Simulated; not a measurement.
# AlGaAs2: sliding across a plane, part 3 of 3

Aim: for AlGaAs2, slide the crystal rigidly across a (0 1 -1) plane.

DFT LDA, scalar-relativistic, plane waves, PAW. The steps go on from the part before.

**17. At f = 0.917**

The input, input.yaml:

```yaml
crystal:
  lattice:
    - [2.0056614335, -3.4739075056, 0.0]
    - [2.0056614335, -1.1579691685, -6.5458783057]
    - [13.7054868397, -0.7721338416, -6.0006066429]
  atoms:
    - { symbol: Al, position: [0.1229931566, -0.2092953234, 0.22910296] }
    - { symbol: Al, position: [0.1507598232, -0.5148619901, 0.5624362933] }
    - { symbol: Al, position: [0.1785264899, -0.8204286568, 0.8957696267] }
    - { symbol: Ga, position: [0.6094901688, 0.4422647188, 0.06255965] }
    - { symbol: Ga, position: [-0.3627431645, 0.1366980522, 0.3958929833] }
    - { symbol: Ga, position: [-0.3349764978, -0.1688686145, 0.7292263167] }
    - { symbol: As, position: [-0.6929149466, -0.2339066533, 0.9374647467] }
    - { symbol: As, position: [0.2515517201, 0.3772266801, 0.27079808] }
    - { symbol: As, position: [0.2793183867, 0.0716600134, 0.6041314133] }
    - { symbol: As, position: [0.738104869, 0.0286061723, 0.1042729767] }
    - { symbol: As, position: [-0.2341284644, -0.2769604944, 0.43760631] }
    - { symbol: As, position: [-0.2063617977, -0.582527161, 0.7709396433] }
basis:
  ecutwfc: 420
kpoints:
  mp_grid: { grid: [7, 4, 3] }
hamiltonian:
  xc: lda
scf:
  occupations: { method: gaussian, width: 0.05 }
output:
  forces: true
  stress: true
  eigenvalues: true
```

Command:

```bash
> dft run input.yaml --threads 2 --pin off --max-ram 5120MiB --backend cpu --events-out ev --progress --plain --runs-dir out
```

Output, cut to the lines that bear on the results:

```text
[...]
SCF converged after 8 iterations
Free energy (F): -41305.192553 eV
[...]
E sigma→0 (E₀):  -41305.192553 eV
Fermi energy:    7.494656 eV
[...]
--- Forces (eV/Å), atoms counted from 1 ---
  atom   1  Al     0.10128061     0.25971159     0.10822785
  atom   2  Al    -0.04907326     0.06636741     0.11979499
  atom   3  Al    -1.08981130    -0.73617235     0.53113070
[...]
  atom   5  Ga     0.09537088     0.13080111    -0.12410998
  atom   6  Ga     0.17829042     0.11448763    -0.20446398
  atom   7  As    -1.32781104     0.88567952     0.73536036
  atom   8  As     0.10672525    -0.18047088     0.05616899
[...]
--- Stress (GPa, compression-positive) ---
        1.173194       0.315799      -0.426199
        0.315799      -2.113855      -1.353571
       -0.426199      -1.353571      -2.429463
  P = ⅓ Tr σ = -1.1234 GPa (-11.234 kbar)
--- Band table (eV; the first three rows and the last of 43) ---
[...]
```

It took 44 s on 2 threads of Arm Neoverse V2, shared host; peak memory 0.97 GiB.

**18. Results of the scan**

All points in order; energies are free energies above the reference cell:

| f | γ (mJ/m²) | shear traction (GPa) | gap on the mesh (eV) |
| --- | --- | --- | --- |
| 0.000 | 0 | -0.1 | 0.69 |
| 0.083 | 1328 | 38.2 | 0.22 |
| 0.167 | 5034 | 44.5 | 0.00 |
| 0.250 | 5661 | -19.6 | 0.00 |
| 0.333 | 5543 | 21.3 | 0.00 |
| 0.417 | 6241 | -19.8 | 0.00 |
| 0.500 | 3266 | -40.1 | 0.00 |
| 0.583 | 1801 | -1.9 | 0.00 |
| 0.667 | 2024 | 3.1 | 0.00 |
| 0.750 | 1987 | -4.9 | 0.00 |
| 0.833 | 1411 | -8.8 | 0.00 |
| 0.917 | 641 | -12.1 | 0.45 |

Where the gap reads zero, the mesh chosen for the insulator is on the coarse side.

**19. Results**

What follows sums up all 3 parts.

| quantity | value |
| --- | --- |
| highest fault energy sampled | 6241 mJ/m² at f = 0.417 |
| largest shear traction sampled | 44.5 GPa |
| step 10, run with total_charge -4 (against step 9) | converged, 12 SCF cycles; not a sound result |
| step 16, run with ecutwfc 500 eV, xc pbe (against step 15) | converged; the pressure goes from -1.6 to 2.7 GPa |

In words: The highest point computed is 6241 mJ/m², at f = 0.417; the true top can lie between points. The values are for rigid blocks: relaxation normal to the plane would bring them down. The gap on the mesh, 0.69 eV at the start, reads zero at f = 0.167. Where forces pass 15 eV/Å atoms stand far too close, the PAW spheres overlap strongly and those numbers are rough.
